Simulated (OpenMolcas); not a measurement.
**Rh³⁺ among point charges: CASSCF and CASPT2 levels and susceptibility**

How does a field of 6 point charges split the states of Rh³⁺, and what χT follows?

Method: state-averaged CASSCF and CASPT2, spin-orbit coupling by RASSI with atomic mean-field integrals. Code: OpenMolcas 26.06.

### Step 1. The atom as given

```
Species                           : Rh³⁺ (rhodium, Z = 45, 42 electrons)
Basis                             : ANO-RCC-VTZP [7s6p4d2f1g], 68 functions
Scalar Hamiltonian                : DKH2, point nucleus
Inactive shells                   : 1s 2s 2p 3s 3p 3d 4s 4p
Active space                      : 6 electrons in 5 orbitals (4d)
Some configurations of this space : 4d6
Orbitals                          : optimised for each spin and parity, averaged over all roots
```

Outer shells as boxes (Hund's rule):

4d6
```
4d [↑↓][↑ ][↑ ][↑ ][↑ ]
```

The ion sits among 6 point charges of -1.7 e arranged as a tetragonal octahedron (D4h), 2.21 Å from the ion, with the axial distance 2.321 Å.

The work runs as a chain of OpenMolcas steps in one folder; each step below is one input file. Labels, J, g values, rates, χT and fits are worked out afterwards by a script from the matrices that RASSI stores. The input lists half of the charges; inversion (Group=XYZ) makes the rest.

### Step 2. Basis and integrals

The input, a.inp:

```
&GATEWAY
Coord
1

Rh 0.0 0.0 0.0
Basis=ANO-RCC-VTZP
Group=XYZ
NoMove
AngMom=0.0 0.0 0.0
AMFI
XField
3 Angstrom 0
2.210000 0.000000 0.000000 -1.700000
0.000000 2.210000 0.000000 -1.700000
0.000000 0.000000 2.320500 -1.700000
&SEWARD
```

Run with:

```
OMP_NUM_THREADS=1 MOLCAS_MEM=1689 MOLCAS_PROJECT=a pymolcas a.inp > a.log
```

What it wrote:

```text
Basis set label: RH.ANO-RCC...7S6P4D2F1G.

      Electronic valence basis set:
      ------------------
      Associated Effective Charge  45.000000 au
      Associated Actual Charge     45.000000 au
      Nuclear Model: Point charge

      Shell  nPrim  nBasis  Cartesian Spherical Contaminant
         s      21       7        X
         p      18       6        X
         d      13       4                 X
         f       6       2                 X
         g       4       1                 X
                  Relativistic Douglas-Kroll-Hess integrals:
                    - DKH order of Hamiltonian: 2
                    - DKH order of Properties : 0
                  Atomic mean-field integrals
```

### Step 3. CASSCF: quintets of even parity, 5 roots

The input, a.inp:

```
&RASSCF
FileOrb=start.orb
Symmetry=1
Spin=5
nActEl=6 0 0
Inactive=9 9
Ras2=5 0
CIRoot=5 5 1
SDav=5
CIMx=300
Iter=120 100
PrWF=0.3
OrbListing=Nothing
MaxOrb=0
>>> COPY $Project.JobIph JOB001
```

Run with:

```
OMP_NUM_THREADS=1 MOLCAS_MEM=1689 MOLCAS_PROJECT=a pymolcas a.inp > a.log
```

start.orb holds the contracted functions of the basis, ordered by shell, or the orbitals of the step before.

What it wrote, cut to the lines that bear on the results:

```text
[...]
      Number of active orbitals                  5
[...]
      Spin quantum number                      2.0
[...]
      Active orbitals                            5   0
[...]
      Number of CSFs                             5
      Number of root(s) required                 5
[...]
      Convergence after  8 iterations
[...]
      Natural orbitals and occupation numbers for root  1
      sym 1:   1.000000   1.000000   1.000000   2.000000   1.000000
      Natural orbitals and occupation numbers for root  2
      sym 1:   1.000000   2.000000   1.000000   1.000000   1.000000
      Natural orbitals and occupation numbers for root  3
      sym 1:   2.000000   1.000000   1.000000   1.000000   1.000000
::    RASSCF root number  1 Total energy:  -4785.77423890
::    RASSCF root number  2 Total energy:  -4785.77423890
::    RASSCF root number  3 Total energy:  -4785.77009857
::    RASSCF root number  4 Total energy:  -4785.75781328
::    RASSCF root number  5 Total energy:  -4785.74971577
```

### Step 4. Reference wave functions, triplets of even parity, 45 roots

The input, a.inp:

```
&RASSCF
FileOrb=start.orb
Symmetry=1
Spin=3
nActEl=6 0 0
Inactive=9 9
Ras2=5 0
CIRoot=45 45 1
SDav=45
CIMx=300
Iter=120 100
PrWF=0.3
OrbListing=Nothing
MaxOrb=0
>>> COPY $Project.JobIph JOB002
```

What it wrote, cut to the lines that bear on the results:

```text
[...]
      Number of active orbitals                  5
[...]
      Spin quantum number                      1.0
[...]
      Active orbitals                            5   0
[...]
      Number of CSFs                            45
      Number of root(s) required                45
[...]
      Convergence after  7 iterations
[...]
      Natural orbitals and occupation numbers for root  1
      sym 1:   1.843941   1.814416   0.962772   1.142533   0.236337
      Natural orbitals and occupation numbers for root  2
      sym 1:   1.843941   1.142533   0.962772   1.814416   0.236337
      Natural orbitals and occupation numbers for root  3
      sym 1:   1.076848   1.855983   0.175384   1.855983   1.035802
::    RASSCF root number  1 Total energy:  -4785.69516474
::    RASSCF root number  2 Total energy:  -4785.69516474
::    RASSCF root number  3 Total energy:  -4785.69265956
[...]
::    RASSCF root number 27 Total energy:  -4785.64476881
::    RASSCF root number 28 Total energy:  -4785.64029470
::    RASSCF root number 29 Total energy:  -4785.63952977
::    RASSCF root number 30 Total energy:  -4785.63952977
```

### Step 5. CASSCF: singlets of even parity, 50 roots

The input, a.inp:

```
&RASSCF
FileOrb=start.orb
Symmetry=1
Spin=1
nActEl=6 0 0
Inactive=9 9
Ras2=5 0
CIRoot=50 50 1
SDav=50
CIMx=300
Iter=120 100
PrWF=0.3
OrbListing=Nothing
MaxOrb=0
>>> COPY $Project.JobIph JOB003
```

What it wrote, cut to the lines that bear on the results:

```text
[...]
      Number of active orbitals                  5
[...]
      Spin quantum number                      0.0
[...]
      Active orbitals                            5   0
[...]
      Number of CSFs                            50
      Number of root(s) required                50
[...]
      Convergence after  7 iterations
[...]
      Natural orbitals and occupation numbers for root  1
      sym 1:   1.908597   1.913897   1.913897   0.143707   0.119902
      Natural orbitals and occupation numbers for root  2
      sym 1:   1.923674   1.134080   1.823863   0.883254   0.235129
      Natural orbitals and occupation numbers for root  3
      sym 1:   1.923674   1.823863   1.134080   0.883254   0.235129
::    RASSCF root number  1 Total energy:  -4785.66519015
::    RASSCF root number  2 Total energy:  -4785.65353659
::    RASSCF root number  3 Total energy:  -4785.65353659
[...]
::    RASSCF root number 27 Total energy:  -4785.58453230
::    RASSCF root number 28 Total energy:  -4785.58112719
::    RASSCF root number 29 Total energy:  -4785.56960913
::    RASSCF root number 30 Total energy:  -4785.56862223
```

### Step 6. RASSI: spin-orbit coupling between the states

The input, a.inp:

```
&RASSI
NrOfJobIphs=3 5 45 50
1 2 3 4 5
1 2 3 4 5 6 7 8 9 10 11 12 13 14 15 16 17 18 19 20 21 22 23 24 25 26 27
28 29 30 31 32 33 34 35 36 37 38 39 40 41 42 43 44 45
1 2 3 4 5 6 7 8 9 10 11 12 13 14 15 16 17 18 19 20 21 22 23 24 25 26 27
28 29 30 31 32 33 34 35 36 37 38 39 40 41 42 43 44 45 46 47 48 49 50
IphNames
JOB001
JOB002
JOB003
EJob
SpinOrbit
DIPRint=1.0
SOCoupling=1000.0
Subsets=2
Property=9
'ANGMOM' 1 'ANGMOM' 2 'ANGMOM' 3 'MLTPL  1' 1 'MLTPL  1' 2 'MLTPL  1' 3
'AMFI' 1 'AMFI' 2 'AMFI' 3
SOProperty=3
'ANGMOM' 1 'ANGMOM' 2 'ANGMOM' 3
```

What it wrote, cut to the lines that bear on the results:

```text
SPIN-FREE ENERGIES:
  (Shifted by EMIN (a.u.) =      -4785.7742389000)
 SF State       Relative EMIN(au)   Rel lowest level(eV)    D:o, cm**(-1)      L_eff
     1             0.0000000000        0.0000000000              0.0000         2.0
     2             0.0000000000        0.0000000000              0.0000         2.0
     3             0.0041403267        0.1126640300            908.6967         2.0
     4             0.0164256190        0.4469638618           3605.0067         2.0
     5             0.0245231310        0.6673083903           5382.2051         2.0
     6             0.0790741600        2.1517175097          17354.7721         4.3
     7             0.0790741600        2.1517175097          17354.7721         4.3
     8             0.0815793430        2.2198870130          17904.5962         4.3
     9             0.0864472596        2.3523497701          18972.9804         4.6
    10             0.0883844236        2.4050626887          19398.1388         4.7
[...]
Eigenvalues of complex Hamiltonian:
   -----------------------------------
  (Shifted by EMIN (a.u.) =      -4785.7742389000)
 SO State       Relative EMIN(au)   Rel lowest level(eV)    D:o, cm**(-1)     J-value
     1            -0.0054239189        0.0000000000              0.0000         2.7
     2            -0.0054239189        0.0000000000              0.0000         2.7
     3            -0.0054226026        0.0000358177              0.2889         3.4
     4            -0.0043522748        0.0291609219            235.1987         3.1
     5            -0.0037670416        0.0450859290            363.6425         3.4
     6            -0.0037670416        0.0450859290            363.6425         3.4
     7            -0.0032753509        0.0584655145            471.5562         3.6
     8            -0.0007139134        0.1281657777           1033.7267         2.7
     9             0.0011190870        0.1780442611           1436.0238         1.6
    10             0.0012556269        0.1817596996           1465.9908         2.5
    11             0.0012556269        0.1817596996           1465.9908         2.5
[...]
```

These steps took 35 s in all on 1 thread of AMD EPYC 7R13 (Zen 3), shared host.

Spin-free states, with their symmetry labels:

```csv
state,degeneracy,E (cm-1),free-ion L (%)
5E,2,0,D (100)
5B2,1,909,D (100)
5A1,1,3605,D (100)
5B1,1,5382,D (100)
3E,2,17355,H (67)
3A2,1,17905,H (68)
3B2,1,18973,H (72)
3E,2,19398,H (85)
3A2,1,20414,H (67)
3E,2,20623,H (65)
3B1,1,21964,H (77)
3A1,1,22295,H (92)
3E,2,22967,G (48)
3B2,1,23026,G (58)
3A2,1,23268,P (63)
3E,2,23717,G (37)
1A1,1,23933,I (51)
3E,2,25212,F (36)
3B1,1,25412,F (91)
3E,2,25658,F (66)
3B2,1,25769,F (70)
3A2,1,26221,H (44)
3A1,1,26439,G (92)
1E,2,26491,I (68)
```

With spin-orbit coupling:

```
E (cm-1)  Degeneracy  Label  2S+1               g
     0.0           2      E     5  0.00 0.00 8.56
     0.3           1     B2     5                
   235.2           1     B1     5                
   363.6           2      E     5  0.00 0.00 0.94
   471.6           1     A1     5                
    1034           1     A2     5                
    1436           1     A1     5                
    1466           2      E     5  0.00 0.00 5.35
    1584           1     A2     5                
    2080           2      E     5  0.00 0.00 4.89
    2226           1     B2     5                
    4709           1     B1     5                
    4719           1     B2     5                
    4917           2      E     5  0.00 0.00 3.93
    4967           1     A1     5                
    6433           1     B1     5                
    6496           2      E     5  0.00 0.00 2.75
    6661           1     A2     5                
    6663           1     A1     5                
   17313           1     B1     3                
   17600           1     B2     3                
   17634           1     A1     3                
   17868           2      E     3  0.00 0.00 3.32
   18045           1     A1     3
```

The table of states holds 24 of 76 computed; the rest, higher up, is left out. Principal g values are given for doublets only; a zero marks a field direction without first-order Zeeman splitting.

Powder χT (cm³ K/mol): 3.44 at 2 K, 3.44 at 5 K, 3.47 at 10 K, 3.53 at 20 K, 3.73 at 50 K, 4.03 at 100 K, 4.25 at 150 K, 4.40 at 200 K, 4.50 at 250 K, 4.57 at 300 K.

[end of part 1 of 2]
